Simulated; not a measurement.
# NdSi: one candidate of a structure search

The task: take a trial cell of NdSi to zero force and stress.

Method: DFT PBE, scalar-relativistic, plane waves, PAW; 4f electrons in the core of a trivalent norm-conserving potential.

1 further run of the same task is left out (it didn't finish).

## (1) The system as given

The structure is hexagonal, space group P-6m2 (No. 187). The conventional cell has a = 3.175 Å, b = 3.175 Å, c = 5.046 Å, α = 90.00°, β = 90.00°, γ = 120.00°. Nd (site symmetry -6m2) is surrounded by 6 Si at 3.12 Å and 6 Nd at 3.17 Å. Si (site symmetry -6m2) is surrounded by 6 Nd at 3.12 Å and 6 Si at 3.17 Å.

As a file:

```cif
data_structure
_symmetry_space_group_name_H-M 'P 1'
_symmetry_Int_Tables_number 1
_cell_length_a 3.1749
_cell_length_b 3.1749
_cell_length_c 5.0458
_cell_angle_alpha 90.000
_cell_angle_beta 90.000
_cell_angle_gamma 120.000
_cell_volume 44.05
loop_
_atom_site_label
_atom_site_type_symbol
_atom_site_fract_x
_atom_site_fract_y
_atom_site_fract_z
_atom_site_occupancy
Nd1 Nd 0.66667 0.33333 0.00000 1
Si1 Si 0.00000 0.00000 0.50000 1
```

A structure generator made this guess: species swapped into a database cell of IrRu (P-6m2, No. 187), with Nd on the Ru sites and Si on the Ir sites. Its size is a rough estimate.

## (2) A first look at the guess

input.yaml reads:

```yaml
crystal:
  lattice:
    - [3.17487345, 0.0, 0.0]
    - [-1.58743673, 2.74952107, 0.0]
    - [0.0, 0.0, 5.04582219]
  atoms:
    - { symbol: Nd, position: [0.66666667, 0.33333333, 0.0] }
    - { symbol: Si, position: [0.0, 0.0, 0.5] }
basis:
  ecutwfc: 660
kpoints:
  mp_grid: { grid: [6, 6, 4] }
hamiltonian:
  xc: pbe
  pseudopotentials:
    kind: paw
    paw: { Nd: "pseudopotentials/pbe/nc/lanthanide_3plus/Nd.nc.paw" }
scf:
  occupations: { method: gaussian, width: 0.1 }
  lower_state_search: "off"
output:
  forces: true
  stress: true
  eigenvalues: true
```

Run with:

```console
> dft run input.yaml --threads 1 --pin off --max-ram 2560MiB --backend cpu --events-out ev --progress --plain --runs-dir out
```

Output, cut to the lines that bear on the results:

```text
[...]
SCF converged after 8 iterations
Free energy (F): -1675.677885 eV
[...]
E sigma→0 (E₀):  -1675.673223 eV
Entropy (-TS):   -0.009325 eV (-4.663 meV/atom)
Fermi energy:    11.694323 eV
[...]
--- Forces (eV/Å), atoms counted from 1 ---
  atom   1  Nd     0.00000000    -0.00000000     0.00000000
  atom   2  Si     0.00000000     0.00000000     0.00000000
[...]
--- Stress (GPa, compression-positive) ---
        9.998041      -0.000000       0.000000
       -0.000000       9.998041      -0.000000
        0.000000      -0.000000       0.290743
  P = ⅓ Tr σ = 6.7623 GPa (67.623 kbar)
--- Band table (eV; the first three rows and the last of 21) ---
  k-point 0: bands = ["-25.7947", "-7.0644", "-5.6104", "-5.6104", "2.2024", "10.0447", "10.7491", "13.7668", "13.7668", "17.6471", "17.6471", "17.7566"]
[...]
```

It took 4.2 s on 1 thread of Intel Xeon at 2.50GHz (Skylake/Cascade Lake), shared host; peak memory 0.32 GiB.

From the probe: pressure 6.8 GPa, largest force 0.00 eV/Å, gap on this mesh none (metal). A guess like this is first relaxed loosely on the coarse mesh.

## (3) Coarse relaxation

Edit input.yaml of step 2 so:

```diff
@@ -24 +24,6 @@
   eigenvalues: true
+relax:
+  adjacent_minimum: "off"
+  f_tol: 0.04
+  max_steps: 70
+  cell: { stress_tol: 0.4 }
```

Run with:

```console
> dft run input.yaml --threads 1 --pin off --max-ram 2560MiB --backend cpu --events-out ev --progress --plain --runs-dir out
```

Output:

```text
Warning: RAYON_NUM_THREADS=1 ignored (pool sized by the plan → 1); use --threads N
Nd: read from a norm-conserving record beside PAW files; such a site has no one-centre terms, and under a hybrid no exact exchange with its core (scaled_semilocal), whatever hamiltonian.pseudopotentials.frozen_core_exchange says
Engine: dft, x86_64-unknown-linux-gnu
Pseudopotentials: kind: paw
Pseudopotential: Nd, nc, valence charge 11, recommended cutoff 653.07327 eV (normal), <dir>
Pseudopotential: Si, paw, valence charge 4, recommended cutoff 420 eV (normal), Si.paw
Functional definition: PBE
  parameter kappa = 0.804
  parameter beta = 0.06672455060314922
  exchange = pbe_x(kappa = kappa, mu = beta*pi^2/3)
  correlation = pbe_c(beta = beta)
Crystal: 2 atoms, lattice volume = 44.047 Å³
Basis set: ecut = 660 eV, 1725 PW (Γ), exchange–correlation on 54×54×90 points (8 copies of the dense FFT grid, shifted against one another)
Bands: 12, of which v1, the nominal top of the filled ones, is band 8 counted from 1 (7 counted from 0)
Symmetry: 12 space group operations
Space group: P-6m2 (ITA 187), of the structure as read, at distance tolerance 3.5e-5 Å
k-points: 21 of 144 (time reversal used)
Non-local potential: Nd, projectors of the file, l = 0: 2, l = 1: 2, l = 2: 2, l = 3: 1
Non-local potential: Si, projectors of the file, l = 0: 2, l = 1: 2, l = 2: 2
PAW form: soft (Blöchl's): semilocal exchange-correlation on the pseudo side does not see the compensation charge
PAW one-centre angular grid: Si, 110 points (default); XC on 64 Gauss nodes
Initial density: superposition of atomic densities (chi_scale 0.1, normalization cell, long waves kept (reshape's long-wave potential 0.00 eV rms))
Initial wavefunctions: pseudopotential atomic-orbital guess
Functional: x = pbe(κ = 0.804, μ = 0.2195149727645171), c = pbe(β = 0.06672455060314922)
SCF iter   1: F=—  HF=-1676.832345 eV  |F-HF|=—  |Δ(HF+E_count)|=         —  Δρ=5.09e-2  dr2=5.33e0  ethr=3.10e-3  ⟨swp⟩=5.1  Hψ=1414  notcnv=0
preconditioner: auto → none  [metal: Δε(μ)=0.101 eV  Ē_g=6.061 eV  σ=0.100 eV  W_gap=0.49  n_scr=2 (ndim 8)  ℏωp=14.8 eV  f_vac=0.000  D(μ)=1.16/eV (n_scr^D=2)  sad-step TF]
SCF iter   2: F=—  HF=-1675.976851 eV  |F-HF|=—  |Δ(HF+E_count)|=   8.55e-1  Δρ=2.76e-2  dr2=1.50e0  ethr=3.10e-3  ⟨swp⟩=2.0  Hψ=496  notcnv=0  defer=7
SCF iter   3: F=—  HF=-1675.688055 eV  |F-HF|=—  |Δ(HF+E_count)|=   2.89e-1  Δρ=6.15e-3  dr2=6.13e-2  ethr=3.10e-3  ⟨swp⟩=2.6  Hψ=449  notcnv=0  defer=6
SCF iter   4: F=—  HF=-1675.678233 eV  |F-HF|=—  |Δ(HF+E_count)|=   9.82e-3  Δρ=9.01e-4  dr2=7.99e-4  ethr=4.09e-4  ⟨swp⟩=1.4  Hψ=410  notcnv=0  defer=6
SCF iter   5: F=—  HF=-1675.677898 eV  |F-HF|=—  |Δ(HF+E_count)|=   3.36e-4  Δρ=2.78e-4  dr2=8.66e-5  ethr=5.33e-6  ⟨swp⟩=2.2  Hψ=378  notcnv=0  defer=6
SCF iter   6: F=—  HF=-1675.677888 eV  |F-HF|=—  |Δ(HF+E_count)|=   1.00e-5  Δρ=9.39e-5  dr2=1.32e-5  ethr=5.77e-7  ⟨swp⟩=2.4  Hψ=339  notcnv=0  defer=6
SCF iter   7: F=—  HF=-1675.677885 eV  |F-HF|=—  |Δ(HF+E_count)|=   2.12e-6  Δρ=2.19e-5  dr2=3.92e-7  ethr=8.82e-8  ⟨swp⟩=1.3  Hψ=281  notcnv=0  defer=6
SCF iter   8: F=-1675.677885 eV  HF=-1675.677885 eV  |F-HF|=4.72e-9  |Δ(HF+E_count)|=   1.39e-9  Δρ=2.97e-6  dr2=7.45e-9  ethr=6.67e-10  ⟨swp⟩=7.5  Hψ=1306  notcnv=0
SCF 1 converged in 8 iterations: F = -1675.677885 eV  dr2 = 7.45e-9
relax step   1: F+E_penalty+E_count = -1675.67788548 eV  Δ(F+E_penalty+E_count) = +0.000e0 eV  max|allowed force component| = 1.850e-17 eV/Å  Δτ_max = 0.0000 Å  P = +6.762 GPa  Ω = 44.047 Å³  (8 SCF iters, dr2 threshold 1.00e-7 eV, accepted)
Crystal: 2 atoms, lattice volume = 48.189 Å³
Basis set: ecut = 660 eV, 1851 PW (Γ), exchange–correlation on 54×54×90 points (8 copies of the dense FFT grid, shifted against one another)
Initial density: handed on by an earlier stage of this run
Initial wavefunctions: those handed on with the density
iter 1 solved again at ethr=3.01e-3 eV; its pass at ethr=3.10e-3 eV (dr2=4.52e-1 eV) is discarded
SCF iter   1: F=—  HF=-1675.957675 eV  |F-HF|=—  |Δ(HF+E_count)|=         —  Δρ=1.39e-2  dr2=4.52e-1  ethr=3.01e-3  ⟨swp⟩=1.0  Hψ=2029  notcnv=0
preconditioner: auto → none  [insulator: Δε(μ)=0.196 eV  Ē_g=6.129 eV  σ=0.100 eV  W_gap=0.60  n_scr=8 (ndim 8)  ℏωp=14.2 eV  f_vac=0.000  D(μ)=1.01/eV (n_scr^D=2)  ε∞_Penn≈6.3]
SCF iter   2: F=—  HF=-1676.041149 eV  |F-HF|=—  |Δ(HF+E_count)|=   8.35e-2  Δρ=2.09e-2  dr2=1.08e0  ethr=3.01e-3  ⟨swp⟩=3.2  Hψ=485  notcnv=0  recentre
SCF iter   3: F=—  HF=-1675.871822 eV  |F-HF|=—  |Δ(HF+E_count)|=   1.69e-1  Δρ=2.88e-3  dr2=1.06e-2  ethr=3.01e-3  ⟨swp⟩=2.1  Hψ=473  notcnv=0  defer=4
SCF iter   4: F=—  HF=-1675.870022 eV  |F-HF|=—  |Δ(HF+E_count)|=   1.80e-3  Δρ=9.63e-4  dr2=2.20e-3  ethr=7.05e-5  ⟨swp⟩=2.5  Hψ=390  notcnv=0  defer=5
SCF iter   5: F=—  HF=-1675.869687 eV  |F-HF|=—  |Δ(HF+E_count)|=   3.35e-4  Δρ=2.94e-4  dr2=1.55e-4  ethr=1.47e-5  ⟨swp⟩=1.0  Hψ=247  notcnv=0  defer=5
SCF iter   6: F=—  HF=-1675.869673 eV  |F-HF|=—  |Δ(HF+E_count)|=   1.47e-5  Δρ=7.62e-5  dr2=5.41e-6  ethr=1.04e-6  ⟨swp⟩=2.0  Hψ=327  notcnv=0  defer=5
SCF iter   7: F=—  HF=-1675.869672 eV  |F-HF|=—  |Δ(HF+E_count)|=   4.10e-7  Δρ=2.59e-5  dr2=7.74e-7  ethr=3.61e-8  ⟨swp⟩=1.8  Hψ=324  notcnv=0  defer=5
SCF iter   8: F=-1675.869672 eV  HF=-1675.869672 eV  |F-HF|=1.39e-8  |Δ(HF+E_count)|=   1.15e-7  Δρ=6.15e-6  dr2=1.93e-8  ethr=1.33e-9  ⟨swp⟩=6.9  Hψ=1226  notcnv=0
SCF 2 converged in 8 iterations: F = -1675.869672 eV  dr2 = 1.93e-8
relax step   2: F+E_penalty+E_count = -1675.86967212 eV  Δ(F+E_penalty+E_count) = -1.918e-1 eV  max|allowed force component| = 5.566e-17 eV/Å  Δτ_max = 0.0000 Å  P = +0.690 GPa  Ω = 48.189 Å³  energy of the carried Pulay correction = -8.163e-5 eV  (8 SCF iters, dr2 threshold 2.00e-7 eV, accepted)
Crystal: 2 atoms, lattice volume = 50.322 Å³
Basis set: ecut = 660 eV, 1947 PW (Γ), exchange–correlation on 54×54×90 points (8 copies of the dense FFT grid, shifted against one another)
iter 1 solved again at ethr=1.29e-3 eV; its pass at ethr=3.10e-3 eV (dr2=1.93e-1 eV) is discarded
SCF iter   1: F=—  HF=-1676.058904 eV  |F-HF|=—  |Δ(HF+E_count)|=         —  Δρ=9.77e-3  dr2=1.93e-1  ethr=1.29e-3  ⟨swp⟩=1.0  Hψ=2174  notcnv=0
preconditioner: auto → none  [insulator: Δε(μ)=0.121 eV  Ē_g=5.989 eV  σ=0.100 eV  W_gap=0.60  n_scr=8 (ndim 8)  ℏωp=13.8 eV  f_vac=0.000  D(μ)=1.36/eV (n_scr^D=8)  ε∞_Penn≈6.3]
SCF iter   2: F=—  HF=-1676.040156 eV  |F-HF|=—  |Δ(HF+E_count)|=   1.87e-2  Δρ=7.82e-3  dr2=1.24e-1  ethr=1.29e-3  ⟨swp⟩=3.0  Hψ=449  notcnv=0
SCF iter   3: F=—  HF=-1676.012886 eV  |F-HF|=—  |Δ(HF+E_count)|=   2.73e-2  Δρ=1.97e-3  dr2=2.59e-3  ethr=8.30e-4  ⟨swp⟩=2.1  Hψ=455  notcnv=0  defer=4
SCF iter   4: F=—  HF=-1676.012500 eV  |F-HF|=—  |Δ(HF+E_count)|=   3.87e-4  Δρ=4.24e-4  dr2=1.19e-4  ethr=1.73e-5  ⟨swp⟩=2.6  Hψ=397  notcnv=0  defer=4
SCF iter   5: F=—  HF=-1676.012493 eV  |F-HF|=—  |Δ(HF+E_count)|=   6.60e-6  Δρ=1.21e-4  dr2=4.04e-6  ethr=7.95e-7  ⟨swp⟩=2.4  Hψ=371  notcnv=0  defer=4
SCF iter   6: F=-1676.012496 eV  HF=-1676.012496 eV  |F-HF|=3.13e-8  |Δ(HF+E_count)|=   2.66e-6  Δρ=1.60e-5  dr2=1.01e-7  ethr=1.33e-9  ⟨swp⟩=5.9  Hψ=1538  notcnv=0
SCF 3 converged in 6 iterations: F = -1676.012496 eV  dr2 = 1.01e-7
relax step   3: F+E_penalty+E_count = -1676.01249565 eV  Δ(F+E_penalty+E_count) = -1.428e-1 eV  max|allowed force component| = 3.701e-17 eV/Å  Δτ_max = 0.0000 Å  P = -0.556 GPa  Ω = 50.322 Å³  energy of the carried Pulay correction = -1.190e-4 eV  (6 SCF iters, dr2 threshold 2.00e-7 eV, accepted)
[... 11 lines left out ...]
relax step   4: F+E_penalty+E_count = -1676.10070312 eV  Δ(F+E_penalty+E_count) = -8.821e-2 eV  max|allowed force component| = 8.789e-17 eV/Å  Δτ_max = 0.0000 Å  P = +0.352 GPa  Ω = 50.924 Å³  energy of the carried Pulay correction = -1.277e-4 eV  (6 SCF iters, dr2 threshold 2.00e-7 eV, accepted)
[... 11 lines left out ...]
relax step   5: F+E_penalty+E_count = -1676.16448206 eV  Δ(F+E_penalty+E_count) = -6.378e-2 eV  max|allowed force component| = 1.908e-17 eV/Å  Δτ_max = 0.0000 Å  P = +1.054 GPa  Ω = 51.646 Å³  energy of the carried Pulay correction = -1.382e-4 eV  (6 SCF iters, dr2 threshold 2.00e-7 eV, accepted)
[... 10 lines left out ...]
relax step   6: F+E_penalty+E_count = -1676.16720620 eV  Δ(F+E_penalty+E_count) = -2.724e-3 eV  max|allowed force component| = 1.203e-16 eV/Å  Δτ_max = 0.0000 Å  P = +0.368 GPa  Ω = 52.307 Å³  energy of the carried Pulay correction = -1.496e-4 eV  (5 SCF iters, dr2 threshold 2.00e-7 eV, accepted)
[... 8 lines left out ...]
relax step   7: F+E_penalty+E_count = -1676.16755952 eV  Δ(F+E_penalty+E_count) = -3.533e-4 eV  max|allowed force component| = 7.401e-17 eV/Å  Δτ_max = 0.0000 Å  P = -0.024 GPa  Ω = 52.598 Å³  energy of the carried Pulay correction = -1.547e-4 eV  (4 SCF iters, dr2 threshold 2.00e-7 eV, accepted)
[... 11 lines left out ...]
relax step   8: F+E_penalty+E_count = -1676.18285698 eV  Δ(F+E_penalty+E_count) = -1.530e-2 eV  max|allowed force component| = 3.701e-17 eV/Å  Δτ_max = 0.0000 Å  P = +0.434 GPa  Ω = 52.598 Å³  stress off target by 6.40e-1 GPa  SCF on the basis re-selected at this cell (its energy is not comparable with the rows above)  (6 SCF iters)
[... 10 lines left out ...]
relax step   9: F+E_penalty+E_count = -1676.18451435 eV  Δ(F+E_penalty+E_count) = -1.657e-3 eV  max|allowed force component| = 1.295e-16 eV/Å  Δτ_max = 0.0000 Å  P = +0.097 GPa  Ω = 53.106 Å³  energy of the carried Pulay correction = -1.021e-5 eV  (5 SCF iters, dr2 threshold 2.00e-7 eV, accepted)
iter 1 solved again at ethr=3.77e-7 eV; its pass at ethr=3.10e-3 eV (dr2=5.66e-5 eV) is discarded
SCF iter   1: F=—  HF=-1676.184523 eV  |F-HF|=—  |Δ(HF+E_count)|=         —  Δρ=5.82e-6  dr2=1.28e-8  ethr=3.77e-7  ⟨swp⟩=3.0  Hψ=2229  notcnv=0
eigensolver tolerance schedule: the retry pair's looser diagonalisation over-reported the residual by 4435.64 of it (diagonalisation noise at 1.17 of the residual, at the tolerance the schedule requests for it); recorded, not acted on — ethr = c·dr2/N_el stays at c = 1.0e-1
preconditioner: auto → none  [insulator: Δε(μ)=0.143 eV  Ē_g=5.863 eV  σ=0.100 eV  W_gap=0.68  n_scr=8 (ndim 8)  ℏωp=13.5 eV  f_vac=0.000  D(μ)=1.56/eV (n_scr^D=8)  ε∞_Penn≈6.3]
SCF iter   2: F=—  HF=-1676.184523 eV  |F-HF|=—  |Δ(HF+E_count)|=   6.20e-9  Δρ=2.86e-6  dr2=2.17e-9  ethr=8.51e-11  ⟨swp⟩=3.2  Hψ=543  notcnv=0
SCF iter   3: F=-1676.184523 eV  HF=-1676.184523 eV  |F-HF|=9.19e-10  |Δ(HF+E_count)|=   1.23e-9  Δρ=1.64e-6  dr2=4.58e-10  ethr=8.53e-12  ⟨swp⟩=6.6  Hψ=1248  notcnv=0
SCF 10 converged in 3 iterations: F = -1676.184523 eV  dr2 = 4.58e-10
relax step  10: F+E_penalty+E_count = -1676.18452326 eV  Δ(F+E_penalty+E_count) = -8.906e-6 eV  max|allowed force component| = 1.388e-16 eV/Å  Δτ_max = 0.0000 Å  P = +0.096 GPa  Ω = 53.106 Å³  stress off target by 1.16e-1 GPa  SCF on the basis re-selected at this cell (its energy is not comparable with the rows above)  (3 SCF iters)
basis re-selected at this cell: Δ(F+E_penalty+E_count) = -8.906e-6 eV, ΔP = -0.001 GPa vs the last step (what re-selecting the basis moved, of the pressure what is left beyond the Pulay correction that the steps carried, after the strain that the cell walked since its last selection, with what the two solves' SCF thresholds leave and, on support functions, any second-order correction that the steps lacked; it is no measure of the basis error at this ecutwfc). This SCF's stress stands 1.16e-1 GPa from its target on what of the cell is left free (relax.cell.stress_tol is 4.00e-1 GPa) and its largest allowed force component is 1.39e-16 eV/Å (relax.f_tol is 4.00e-2 eV/Å): within both
SCF converged after 3 iterations
Free energy (F): -1676.184523 eV
Harris-Foulkes:  -1676.184523 eV  (|F-HF|=9.19e-10)
Internal energy: -1676.176733 eV  (E = F + TS)
E sigma→0 (E₀):  -1676.180628 eV
Entropy (-TS):   -0.007791 eV (-3.895 meV/atom)
Fermi energy:    9.271358 eV
--- Per-component energies (eV) ---
  E_band       = -69.762490
  E_kinetic    = 278.988666
  E_local      = -482.629032  (includes V_loc(G=0)·N_el)
  E_nonlocal   = 78.338556
  E_hartree    = 141.730061
  E_xc         = -309.201144
  E_vxc        = -225.885404  (∫ρ·V_xc dr)
  E_paw        = -512.326880  (= ΣΔE_a)
  E_vpaw       = -2.035371  (= ΣTr[D̂ρ^β])
  E_aug_tail   = 0.000002  (compensation charges beyond the density's cutoff)
  E_ewald      = -871.076961
  E_smearing   = -0.007791  (= −TS)
  E_closure    = 0.000000  (closes the sum)
  Σ components = -1676.184523   (vs F -1676.184523, Δ=0.00e0)
--- Forces (eV/Å), atoms counted from 1 ---
  atom   1  Nd    -0.00000000    -0.00000000    -0.00000000
  atom   2  Si     0.00000000     0.00000000     0.00000000
  max |Σ_I F_I| component: 2.31e-17 eV/Å
--- Stress (GPa, compression-positive) ---
        0.116211      -0.000000       0.000000
       -0.000000       0.116211      -0.000000
        0.000000      -0.000000       0.056505
  P = ⅓ Tr σ = 0.0963 GPa (0.963 kbar)
--- Band table (eV; the first three rows and the last of 21) ---
  k-point 0: bands = ["-28.3965", "-9.4332", "-9.2905", "-9.2905", "1.0015", "8.3027", "9.6852", "9.6852", "9.7925", "13.1048", "13.1048", "14.3052"]
  k-point 1: bands = ["-28.3929", "-9.5483", "-9.2839", "-9.2839", "1.6221", "6.8916", "9.9931", "9.9931", "10.8002", "11.7272", "11.7272", "14.5666"]
  k-point 2: bands = ["-28.3894", "-9.6585", "-9.2772", "-9.2772", "2.4992", "5.5479", "10.5794", "10.5794", "10.8141", "10.8141", "12.0061", "13.7943"]
  k-point 20: bands = ["-28.3245", "-9.7427", "-9.7090", "-9.4643", "2.9085", "6.5123", "7.8069", "9.0129", "10.4614", "13.6167", "14.4238", "14.7180"]
--- Relaxed structure (8 steps of the walk, 8 accepted, 2 SCFs on fresh bases) ---
  F+E_penalty+E_count = -1676.18452326 eV   max|allowed force component| = 1.388e-16 eV/Å   (the final SCF, on the basis selected at the relaxed cell)
  cell:  # Å, volume = 53.1055 Å³
    - [3.786667290599795, 3.4430242295729043e-9, -2.3085210383846015e-34]
    - [-1.8933336482816443, 3.2793500676175014, 4.652926789297955e-34]
    - [-3.668929444130758e-34, 6.420626527228829e-34, 4.276561264589132]
  atoms:
    - { symbol: Nd, position: [0.6666666666666666, 0.3333333333333333, -1.4407872265340742e-50] }
    - { symbol: Si, position: [-9.25185860747469e-18, -1.8503717008154225e-17, 0.5] }
```

It took 47 s on 1 thread of Intel Xeon at 2.50GHz (Skylake/Cascade Lake), shared host; peak memory 0.35 GiB.

The steps of the relaxation:

| step | E - E(step 1) (eV/cell) | largest force component (eV/Å) | pressure (GPa) | volume (Å³) |
| --- | --- | --- | --- | --- |
| 1 | 0.0000 | 0.0000 | 6.76 | 44.05 |
| 2 | -0.1918 | 0.0000 | 0.69 | 48.19 |
| 3 | -0.3346 | 0.0000 | -0.56 | 50.32 |
| 4 | -0.4228 | 0.0000 | 0.35 | 50.92 |
| 5 | -0.4866 | 0.0000 | 1.05 | 51.65 |
| 6 | -0.4893 | 0.0000 | 0.37 | 52.31 |
| 7 | -0.4897 | 0.0000 | -0.02 | 52.60 |
| 8 | -0.5050 | 0.0000 | 0.43 | 52.60 |
| 9 | -0.5066 | 0.0000 | 0.10 | 53.11 |
| 10 | -0.5066 | 0.0000 | 0.10 | 53.11 |

Step 1 is the start. Steps 8, 10 each repeat the geometry before them on a plane-wave basis chosen anew, so the energy can jump there without any move.

|  | before | after | change |
| --- | --- | --- | --- |
| a (Å) | 3.175 | 3.787 | +19.3 % |
| b (Å) | 3.175 | 3.787 | +19.3 % |
| c (Å) | 5.046 | 4.277 | -15.2 % |
| volume (Å³/atom) | 22.02 | 26.55 | +20.6 % |
| shortest distance (Å) | 3.118 | 3.058 | -1.9 % |
| space group (0.01 Å) | P-6m2 | P-6m2 | same |

The run keeps the 12 symmetry operations of the start, so it could not have lowered the symmetry.

(Part 1 of 2 ends here.)
